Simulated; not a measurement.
# C₂H₉GaO: one molecule under many settings

Aim: run C₂H₉GaO under a spread of inputs, and see what each costs and gives.

Program: an electronic-structure code, Gaussian basis. Level of theory: the settings change from run to run. These are calculated values, not measurements.

### Step 1. The molecule

The structure was relaxed beforehand with PBE0-D4 in a triple-zeta def2 set.

13 atoms, charge 0, spin multiplicity 1.

Atoms are counted from 1 here; the program's logs count them from 0.

Bond lengths: C1–O2 1.419 Å, C1–H5 1.088 Å, C1–H6 1.094 Å, C1–H7 1.095 Å, O2–C3 1.419 Å, O2–Ga4 2.141 Å, C3–H8 1.094 Å, C3–H9 1.095 Å, C3–H10 1.088 Å, Ga4–H11 1.577 Å, Ga4–H12 1.577 Å, Ga4–H13 1.583 Å. Angles: O2–C1–H5 107.2°, O2–C1–H6 109.6°, O2–C1–H7 110.6°, H5–C1–H6 109.9°, H5–C1–H7 109.7°, H6–C1–H7 109.8°, C1–O2–C3 112.7°, C1–O2–Ga4 114.7°, C3–O2–Ga4 114.8°, O2–C3–H8 109.6°, O2–C3–H9 110.6°, O2–C3–H10 107.2°, H8–C3–H9 109.8°, H8–C3–H10 109.9°, H9–C3–H10 109.7°, O2–Ga4–H11 96.8°, O2–Ga4–H12 96.8°, O2–Ga4–H13 96.2° and more.

### Step 2. SVWN5/aug-pcseg-2

The input, in.yaml:

```yaml
crystal:
  periodic: [false, false, false]
  atoms:
    - {symbol: C, position_ang: [-0.127679, 1.208100, -0.820334]}
    - {symbol: O, position_ang: [-0.372667, 0.214585, 0.162865]}
    - {symbol: C, position_ang: [0.361677, 0.433063, 1.357339]}
    - {symbol: Ga, position_ang: [-0.323243, -1.797721, -0.565297]}
    - {symbol: H, position_ang: [-0.748912, 0.967934, -1.681010]}
    - {symbol: H, position_ang: [-0.401107, 2.190618, -0.425734]}
    - {symbol: H, position_ang: [0.927022, 1.206293, -1.114378]}
    - {symbol: H, position_ang: [0.094716, 1.405696, 1.779869]}
    - {symbol: H, position_ang: [1.437920, 0.397004, 1.159166]}
    - {symbol: H, position_ang: [0.089564, -0.360141, 2.050968]}
    - {symbol: H, position_ang: [-1.355284, -1.595673, -1.739840]}
    - {symbol: H, position_ang: [-0.780719, -2.491390, 0.774501]}
    - {symbol: H, position_ang: [1.219014, -1.813169, -0.923314]}
basis:
  gaussian: {orbitals: aug-pcseg-2}
hamiltonian: {xc: {name: SVWN5}}
output: {forces: true}
```

Run with:

```bash
$ dft run in.yaml --threads 4 --pin off --events-out ev --progress --plain --max-ram 10444MiB
```

What it wrote (excerpt; [...] marks lines left out):

```text
Functional definition: SVWN5
  name "SVWN5"
  cite "Dirac, Proc. Camb. Phil. Soc. 26, 376 (1930) doi:10.1017/S0305004100016108"
  cite "Slater, Phys. Rev. 81, 385 (1951) doi:10.1103/PhysRev.81.385"
  cite "Vosko, Wilk & Nusair, Can. J. Phys. 58, 1200 (1980) doi:10.1139/p80-159"
[...]
1604 factors; their error is unknown
[...]
mean field -56530.00349231 eV, -2077.4393109300 hartree, gradient 2.9e-5 eV, S^2 0.000000; 0 other end points of the search recorded, 0 dependent functions left out
[...]
reference -56530.00355817 eV, -2077.4393133501 hartree; 30, 30 occupied and 374, 374 virtual orbitals, 1604 factors
Total energy: -56530.00355817 eV, -2077.4393133501 hartree
Atom 0 at    -0.127679     1.208100    -0.820334 Å, force    -0.061565    -0.410631     0.410257 eV/Å
Atom 1 at    -0.372667     0.214585     0.162865 Å, force     0.071029    -0.062570    -0.038323 eV/Å
Atom 2 at     0.361677     0.433063     1.357339 Å, force    -0.268407    -0.082492    -0.511789 eV/Å
Atom 3 at    -0.323243    -1.797721    -0.565297 Å, force     0.022613     0.235817     0.078886 eV/Å
Atom 4 at    -0.748912     0.967934    -1.681010 Å, force    -0.194154    -0.108551    -0.269248 eV/Å
Atom 5 at    -0.401107     2.190618    -0.425734 Å, force    -0.077926     0.285340     0.142142 eV/Å
Atom 6 at     0.927022     1.206293    -1.114378 Å, force     0.336105    -0.018902    -0.081908 eV/Å
Atom 7 at     0.094716     1.405696     1.779869 Å, force    -0.086668     0.299337     0.102872 eV/Å
Atom 8 at     1.437920     0.397004     1.159166 Å, force     0.335915    -0.018603    -0.082501 eV/Å
Atom 9 at     0.089564    -0.360141     2.050968 Å, force    -0.089410    -0.274601     0.196810 eV/Å
Atom 10 at    -1.355284    -1.595673    -1.739840 Å, force     0.087850     0.022636     0.104012 eV/Å
Atom 11 at    -0.780719    -2.491390     0.774501 Å, force     0.042575     0.092811    -0.092717 eV/Å
Atom 12 at     1.219014    -1.813169    -0.923314 Å, force    -0.117955     0.040409     0.041506 eV/Å
Dipole moment:     0.169461     0.780521     0.240046 e Å
```

Run time: 4.4 s. Hardware: 4 threads of Arm Neoverse V2, shared host; peak memory 0.78 GiB.

Largest force 0.584 eV/Å, dipole 4.01 D.

### Step 3. r2SCAN/STO-3G

Options: charge -1, multiplicity 2, atoms shaken by 0.03 Å, a grid of angular degree 11, D3(BJ) with three-body dispersion.

The input, in.yaml:

```yaml
crystal:
  periodic: [false, false, false]
  atoms:
    - {symbol: C, position_ang: [-0.153909, 1.230204, -0.784294]}
    - {symbol: O, position_ang: [-0.358504, 0.178558, 0.193918]}
    - {symbol: C, position_ang: [0.362077, 0.411425, 1.347388]}
    - {symbol: Ga, position_ang: [-0.307905, -1.794815, -0.570003]}
    - {symbol: H, position_ang: [-0.736701, 0.920328, -1.751501]}
    - {symbol: H, position_ang: [-0.423726, 2.144103, -0.416327]}
    - {symbol: H, position_ang: [0.940130, 1.133991, -1.100443]}
    - {symbol: H, position_ang: [0.077217, 1.377868, 1.810474]}
    - {symbol: H, position_ang: [1.441714, 0.358575, 1.202180]}
    - {symbol: H, position_ang: [0.081511, -0.399790, 2.076017]}
    - {symbol: H, position_ang: [-1.374605, -1.595348, -1.749617]}
    - {symbol: H, position_ang: [-0.805350, -2.538756, 0.759540]}
    - {symbol: H, position_ang: [1.214618, -1.805720, -0.898983]}
basis:
  gaussian: {orbitals: STO-3G, final_grid: {core_spheres: 5, valence_spheres: 4, degree: 11}}
total_charge: -1
magnetization: {spin_polarized: true, initial_magnetization: 1}
hamiltonian: {xc: {name: r2SCAN}, dispersion: d3bjatm}
output: {forces: true}
```

Same command.

What it wrote (excerpt; [...] marks lines left out):

```text
Functional definition: r2SCAN
  name "r2SCAN"
  cite "Furness, Kaplan, Ning, Perdew & Sun, J. Phys. Chem. Lett. 11, 8208 (2020) doi:10.1021/acs.jpclett.0c02405"
  cite "Furness, Kaplan, Ning, Perdew & Sun, J. Phys. Chem. Lett. 11, 9248 (2020) doi:10.1021/acs.jpclett.0c03077"
  parent r2scan
[...]
522 factors; integrals over basis functions are off by at most 7.9e-5 eV
[...]
mean field -55969.23264001 eV, -2056.8313622121 hartree, gradient 5.4e-5 eV, S^2 0.776995; 6 other end points of the search recorded, 0 dependent functions left out
[...]
reference -55969.23265658 eV, -2056.8313628207 hartree; 31, 30 occupied and 11, 12 virtual orbitals, 522 factors
Total energy: -55969.29978066 eV, -2056.8338295854 hartree
Atom 0 at    -0.153909     1.230204    -0.784294 Å, force     2.201030    -1.885722    -6.325867 eV/Å
[...]
Atom 3 at    -0.307905    -1.794815    -0.570003 Å, force    -0.318864    -5.706778    -1.972169 eV/Å
Atom 4 at    -0.736701     0.920328    -1.751501 Å, force     0.663457     0.511128     2.405358 eV/Å
Atom 5 at    -0.423726     2.144103    -0.416327 Å, force    -0.838422     3.790872     1.210852 eV/Å
Atom 6 at     0.940130     1.133991    -1.100443 Å, force    -0.987013     0.784417     0.624123 eV/Å
Atom 7 at     0.077217     1.377868     1.810474 Å, force     0.333549     0.141422    -0.019432 eV/Å
Atom 8 at     1.441714     0.358575     1.202180 Å, force     0.879525     0.308904    -0.168913 eV/Å
Atom 9 at     0.081511    -0.399790     2.076017 Å, force     0.176329     0.450550    -0.770218 eV/Å
Atom 10 at    -1.374605    -1.595348    -1.749617 Å, force     2.219257     0.131007     2.658719 eV/Å
Atom 11 at    -0.805350    -2.538756     0.759540 Å, force     1.045385     2.048204    -2.537999 eV/Å
Atom 12 at     1.214618    -1.805720    -0.898983 Å, force    -3.143802     0.665055     0.922107 eV/Å
Dipole moment:     0.173721     1.209871     0.433207 e Å
```

It took 3.3 s on 4 threads of Arm Neoverse V2, shared host.

Largest force 6.958 eV/Å, ⟨S²⟩ 0.777.

### Step 4. B3LYP5/def2-SVPD

Options: coordinates scaled by 1.12, a point charge of 0.50 e beside it, relativity set to none, high accuracy.

The input, in.yaml:

```yaml
crystal:
  periodic: [false, false, false]
  atoms:
    - {symbol: C, position_ang: [-0.143001, 1.353072, -0.918774]}
    - {symbol: O, position_ang: [-0.417388, 0.240335, 0.182409]}
    - {symbol: C, position_ang: [0.405078, 0.485031, 1.520219]}
    - {symbol: Ga, position_ang: [-0.362032, -2.013448, -0.633132]}
    - {symbol: H, position_ang: [-0.838782, 1.084086, -1.882731]}
    - {symbol: H, position_ang: [-0.449240, 2.453492, -0.476823]}
    - {symbol: H, position_ang: [1.038265, 1.351048, -1.248103]}
    - {symbol: H, position_ang: [0.106082, 1.574379, 1.993453]}
    - {symbol: H, position_ang: [1.610470, 0.444645, 1.298266]}
    - {symbol: H, position_ang: [0.100312, -0.403358, 2.297084]}
    - {symbol: H, position_ang: [-1.517918, -1.787153, -1.948621]}
    - {symbol: H, position_ang: [-0.874405, -2.790357, 0.867442]}
    - {symbol: H, position_ang: [1.365296, -2.030749, -1.034112]}
basis:
  gaussian: {orbitals: def2-SVPD, point_charges: [{charge: 0.50, position_ang: [4.675, 0.049, 0.951]}]}
hamiltonian: {xc: {name: B3LYP5}, pseudopotentials: {relativity: none}}
accuracy: high
```

Same command.

What it wrote (excerpt; [...] marks lines left out):

```text
Functional definition: B3LYP5
  name "B3LYP5"
  cite "Stephens, Devlin, Chabalowski & Frisch, J. Phys. Chem. 98, 11623 (1994) doi:10.1021/j100096a001"
  cite "Becke, Phys. Rev. A 38, 3098 (1988) doi:10.1103/PhysRevA.38.3098"
  cite "Lee, Yang & Parr, Phys. Rev. B 37, 785 (1988) doi:10.1103/PhysRevB.37.785"
  cite "Vosko, Wilk & Nusair, Can. J. Phys. 58, 1200 (1980) doi:10.1139/p80-159"
[...]
3583 factors; integrals over basis functions are off by at most 5.3e-9 eV
[...]
mean field -56628.22395276 eV, -2081.0488462752 hartree, gradient 1.3e-8 eV, S^2 0.000000; 0 other end points of the search recorded, 0 dependent functions left out
reference -56628.22400393 eV, -2081.0488481557 hartree; 30, 30 occupied and 143, 143 virtual orbitals, 3583 factors
Total energy: -56628.22400393 eV, -2081.0488481557 hartree
```

It took 9 s on 4 threads of Arm Neoverse V2, shared host; peak memory 1 GiB.

### Step 5. r2SCANh/def2-TZVPD

Set apart from the defaults: D4 dispersion.

The input, in.yaml:

```yaml
crystal:
  periodic: [false, false, false]
  atoms:
    - {symbol: C, position_ang: [-0.127679, 1.208100, -0.820334]}
    - {symbol: O, position_ang: [-0.372667, 0.214585, 0.162865]}
    - {symbol: C, position_ang: [0.361677, 0.433063, 1.357339]}
    - {symbol: Ga, position_ang: [-0.323243, -1.797721, -0.565297]}
    - {symbol: H, position_ang: [-0.748912, 0.967934, -1.681010]}
    - {symbol: H, position_ang: [-0.401107, 2.190618, -0.425734]}
    - {symbol: H, position_ang: [0.927022, 1.206293, -1.114378]}
    - {symbol: H, position_ang: [0.094716, 1.405696, 1.779869]}
    - {symbol: H, position_ang: [1.437920, 0.397004, 1.159166]}
    - {symbol: H, position_ang: [0.089564, -0.360141, 2.050968]}
    - {symbol: H, position_ang: [-1.355284, -1.595673, -1.739840]}
    - {symbol: H, position_ang: [-0.780719, -2.491390, 0.774501]}
    - {symbol: H, position_ang: [1.219014, -1.813169, -0.923314]}
basis:
  gaussian: {orbitals: def2-TZVPD}
hamiltonian: {xc: {name: r2SCANh}, dispersion: d4}
output: {forces: true}
```

Same command.

What it wrote (excerpt; [...] marks lines left out):

```text
Functional definition: r2SCANh
  name "r2SCANh"
  cite "Bursch, Neugebauer, Ehlert & Grimme, J. Chem. Phys. 156, 134105 (2022) doi:10.1063/5.0086040"
  cite "Furness, Kaplan, Ning, Perdew & Sun, J. Phys. Chem. Lett. 11, 8208 (2020) doi:10.1021/acs.jpclett.0c02405"
  cite "Furness, Kaplan, Ning, Perdew & Sun, J. Phys. Chem. Lett. 11, 9248 (2020) doi:10.1021/acs.jpclett.0c03077"
  parent r2scan
[...]
1398 factors; their error is unknown
[...]
mean field -56643.50348589 eV, -2081.6103587609 hartree, gradient 2.7e-5 eV, S^2 0.000000; 0 other end points of the search recorded, 0 dependent functions left out
[...]
reference -56643.50350162 eV, -2081.6103593387 hartree; 30, 30 occupied and 219, 219 virtual orbitals, 1398 factors
Total energy: -56643.56960226 eV, -2081.6127884926 hartree
Atom 0 at    -0.127679     1.208100    -0.820334 Å, force     0.037316     0.163813    -0.188341 eV/Å
[...]
Atom 3 at    -0.323243    -1.797721    -0.565297 Å, force     0.003825     0.061390     0.021009 eV/Å
Atom 4 at    -0.748912     0.967934    -1.681010 Å, force     0.035797     0.005675     0.059233 eV/Å
Atom 5 at    -0.401107     2.190618    -0.425734 Å, force     0.014434    -0.056165    -0.007568 eV/Å
Atom 6 at     0.927022     1.206293    -1.114378 Å, force    -0.044902    -0.009045     0.024996 eV/Å
Atom 7 at     0.094716     1.405696     1.779869 Å, force     0.008494    -0.046667    -0.034199 eV/Å
Atom 8 at     1.437920     0.397004     1.159166 Å, force    -0.051733     0.001912    -0.005926 eV/Å
Atom 9 at     0.089564    -0.360141     2.050968 Å, force     0.010961     0.045081    -0.051569 eV/Å
Atom 10 at    -1.355284    -1.595673    -1.739840 Å, force     0.071812    -0.016014     0.083077 eV/Å
Atom 11 at    -0.780719    -2.491390     0.774501 Å, force     0.030795     0.047568    -0.095433 eV/Å
Atom 12 at     1.219014    -1.813169    -0.923314 Å, force    -0.100300     0.005431     0.025053 eV/Å
Dipole moment:     0.175753     0.799408     0.245377 e Å
```

Run time: 8 s. Hardware: 4 threads of Arm Neoverse V2, shared host; peak memory 0.8 GiB.

Largest force 0.270 eV/Å, dipole 4.10 D.

### Step 6. B97/cc-pVDZ

This run has atoms shaken by 0.15 Å, density fitting with def2-universal-jkfit, a point charge of 0.50 e beside it.

The input, in.yaml:

```yaml
crystal:
  periodic: [false, false, false]
  atoms:
    - {symbol: C, position_ang: [-0.224838, 1.260300, -1.168776]}
    - {symbol: O, position_ang: [-0.432967, 0.271266, 0.196778]}
    - {symbol: C, position_ang: [0.385122, 0.498076, 1.433612]}
    - {symbol: Ga, position_ang: [-0.357428, -1.706290, -0.443686]}
    - {symbol: H, position_ang: [-0.928354, 1.091409, -1.724489]}
    - {symbol: H, position_ang: [-0.407142, 2.221725, -0.381067]}
    - {symbol: H, position_ang: [0.909102, 1.331127, -1.058678]}
    - {symbol: H, position_ang: [0.224502, 1.389640, 1.659236]}
    - {symbol: H, position_ang: [1.459531, 0.292541, 0.986773]}
    - {symbol: H, position_ang: [0.003859, -0.402894, 2.029993]}
    - {symbol: H, position_ang: [-1.346372, -1.730555, -1.976280]}
    - {symbol: H, position_ang: [-0.726275, -2.580809, 0.767091]}
    - {symbol: H, position_ang: [1.167518, -1.840142, -0.923762]}
basis:
  gaussian: {orbitals: cc-pVDZ, fitting: {mean_field: def2-universal-jkfit}, point_charges: [{charge: 0.50, position_ang: [4.798, -0.837, 0.419]}]}
hamiltonian: {xc: {name: B97}}
output: {forces: true}
```

The command is unchanged.

What it wrote (excerpt; [...] marks lines left out):

```text
Functional definition: B97
  name "B97"
  cite "Becke, J. Chem. Phys. 107, 8554 (1997) doi:10.1063/1.475007"
[...]
      + integral(e_c_pw_opposite_spin*poly(b97_u_opposite, cos0, cos1, cos2))
655 factors; integrals over basis functions are off by at most 4.4e-1 eV
[...]
mean field -56636.02310995 eV, -2081.3354600153 hartree, gradient 5.9e-5 eV, S^2 0.000000; 0 other end points of the search recorded, 0 dependent functions left out
[...]
reference -56636.02313812 eV, -2081.3354610505 hartree; 30, 30 occupied and 84, 84 virtual orbitals, 655 factors
Total energy: -56636.02313812 eV, -2081.3354610505 hartree
Atom 0 at    -0.224838     1.260300    -1.168776 Å, force     9.856784     4.536512    15.353434 eV/Å
Atom 1 at    -0.432967     0.271266     0.196778 Å, force    -0.690936    -0.088212    -1.834420 eV/Å
[...]
Atom 3 at    -0.357428    -1.706290    -0.443686 Å, force    -0.611461    -0.375090    -2.509231 eV/Å
Atom 4 at    -0.928354     1.091409    -1.724489 Å, force    -7.820855    -2.449720    -7.376437 eV/Å
Atom 5 at    -0.407142     2.221725    -0.381067 Å, force    -0.257887    -1.624091    -2.993850 eV/Å
Atom 6 at     0.909102     1.331127    -1.058678 Å, force    -1.336208    -0.675942    -2.153851 eV/Å
Atom 7 at     0.224502     1.389640     1.659236 Å, force    -1.392940     8.543758     3.187149 eV/Å
Atom 8 at     1.459531     0.292541     0.986773 Å, force    -1.326400     0.508461     1.676628 eV/Å
Atom 9 at     0.003859    -0.402894     2.029993 Å, force     0.764943     1.615837     0.004070 eV/Å
Atom 10 at    -1.346372    -1.730555    -1.976280 Å, force     0.812160     0.268875     1.746041 eV/Å
Atom 11 at    -0.726275    -2.580809     0.767091 Å, force    -0.317494    -0.071407     0.627673 eV/Å
Atom 12 at     1.167518    -1.840142    -0.923762 Å, force     0.233319     0.278013     0.191139 eV/Å
Dipole moment:     0.084622     1.155146     0.354747 e Å
```

Wall time 3 s (4 threads of Arm Neoverse V2, shared host).

Largest force 18.801 eV/Å, dipole 5.82 D.

### Step 7. wB97X/6-31G*

This run has atoms shaken by 0.03 Å.

The input, in.yaml:

```yaml
crystal:
  periodic: [false, false, false]
  atoms:
    - {symbol: C, position_ang: [-0.150684, 1.197539, -0.839000]}
    - {symbol: O, position_ang: [-0.335020, 0.146399, 0.155813]}
    - {symbol: C, position_ang: [0.375097, 0.471288, 1.395051]}
    - {symbol: Ga, position_ang: [-0.318254, -1.763333, -0.573388]}
    - {symbol: H, position_ang: [-0.747310, 0.910902, -1.732380]}
    - {symbol: H, position_ang: [-0.421587, 2.252784, -0.461058]}
    - {symbol: H, position_ang: [0.975258, 1.172291, -1.092027]}
    - {symbol: H, position_ang: [0.108793, 1.404254, 1.788955]}
    - {symbol: H, position_ang: [1.420599, 0.377818, 1.138322]}
    - {symbol: H, position_ang: [0.105067, -0.328082, 2.070056]}
    - {symbol: H, position_ang: [-1.341855, -1.627886, -1.753935]}
    - {symbol: H, position_ang: [-0.793795, -2.504331, 0.785373]}
    - {symbol: H, position_ang: [1.183210, -1.809859, -0.958451]}
basis:
  gaussian: {orbitals: "6-31G*"}
hamiltonian: {xc: {name: wB97X}}
```

The command is unchanged.

What it wrote (excerpt; [...] marks lines left out):

```text
Functional definition: wB97X
  name "wB97X"
  cite "Chai & Head-Gordon, J. Chem. Phys. 128, 084106 (2008) doi:10.1063/1.2834918"
  cite "Becke, J. Chem. Phys. 107, 8554 (1997) doi:10.1063/1.475007"
[...]
  # The coefficients of nought are those of the uniform gas.
[...]
      + exact_x_lr(omega)
[...]
      + integral(e_c_pw_opposite_spin*poly(b97_u_opposite, 1, cos1, cos2, cos3, cos4))
1016 factors; integrals over basis functions are off by at most 6.6e-4 eV
290 factors; integrals over basis functions are off by at most 4.1e-6 eV
[...]
mean field -56637.44348532 eV, -2081.3876578475 hartree, gradient 2.3e-5 eV, S^2 0.000000; 0 other end points of the search recorded, 0 dependent functions left out
reference -56637.44344324 eV, -2081.3876563011 hartree; 30, 30 occupied and 68, 68 virtual orbitals, 1016 factors
Total energy: -56637.44344324 eV, -2081.3876563011 hartree
```

Run time: 3 s. Hardware: 4 threads of Arm Neoverse V2, shared host.

### Step 8. RPA/def2-mTZVPP

Set apart from the defaults: high accuracy.

The input, in.yaml:

```yaml
crystal:
  periodic: [false, false, false]
  atoms:
    - {symbol: C, position_ang: [-0.127679, 1.208100, -0.820334]}
    - {symbol: O, position_ang: [-0.372667, 0.214585, 0.162865]}
    - {symbol: C, position_ang: [0.361677, 0.433063, 1.357339]}
    - {symbol: Ga, position_ang: [-0.323243, -1.797721, -0.565297]}
    - {symbol: H, position_ang: [-0.748912, 0.967934, -1.681010]}
    - {symbol: H, position_ang: [-0.401107, 2.190618, -0.425734]}
    - {symbol: H, position_ang: [0.927022, 1.206293, -1.114378]}
    - {symbol: H, position_ang: [0.094716, 1.405696, 1.779869]}
    - {symbol: H, position_ang: [1.437920, 0.397004, 1.159166]}
    - {symbol: H, position_ang: [0.089564, -0.360141, 2.050968]}
    - {symbol: H, position_ang: [-1.355284, -1.595673, -1.739840]}
    - {symbol: H, position_ang: [-0.780719, -2.491390, 0.774501]}
    - {symbol: H, position_ang: [1.219014, -1.813169, -0.923314]}
basis:
  gaussian: {orbitals: def2-mTZVPP}
hamiltonian: {xc: {name: HF}}
correlation: {method: rpa}
accuracy: high
```

Launched as before.

What it wrote:

```text
Functional definition: HF
  name "HF"
  cite "Fock, Z. Phys. 61, 126 (1930) doi:10.1007/BF01340294"
  parent pbe
  exchange = exact_x
  correlation = 0
3202 factors; integrals over basis functions are off by at most 2.1e-8 eV
mean field evaluation 1: about -56573.2719 eV, gradient 2.7e1 eV
mean field evaluation 2: about -56573.3497 eV, gradient 2.7e1 eV
mean field evaluation 4: about -56575.2073 eV, gradient 4.6e0 eV
mean field evaluation 8: about -56575.2501 eV, gradient 1.2e-1 eV
mean field -56575.25008825 eV, -2079.1020926615 hartree, gradient 5.1e-8 eV, S^2 0.000000; 0 other end points of the search recorded, 0 dependent functions left out
12 core orbitals not correlated: weight in the atoms' cores, before any rotation towards them, 1.000 or more for the frozen orbitals, at most 0.000 for the correlated occupied ones
reference -56575.25008825 eV, -2079.1020926615 hartree; 18, 18 occupied and 113, 113 virtual orbitals, 3202 factors
Total energy: -56598.63295615 eV, -2079.9613972071 hartree
```

Run time: 8 s. Hardware: 4 threads of Arm Neoverse V2, shared host; peak memory 0.93 GiB.

(Part 1 of 2 ends here.)
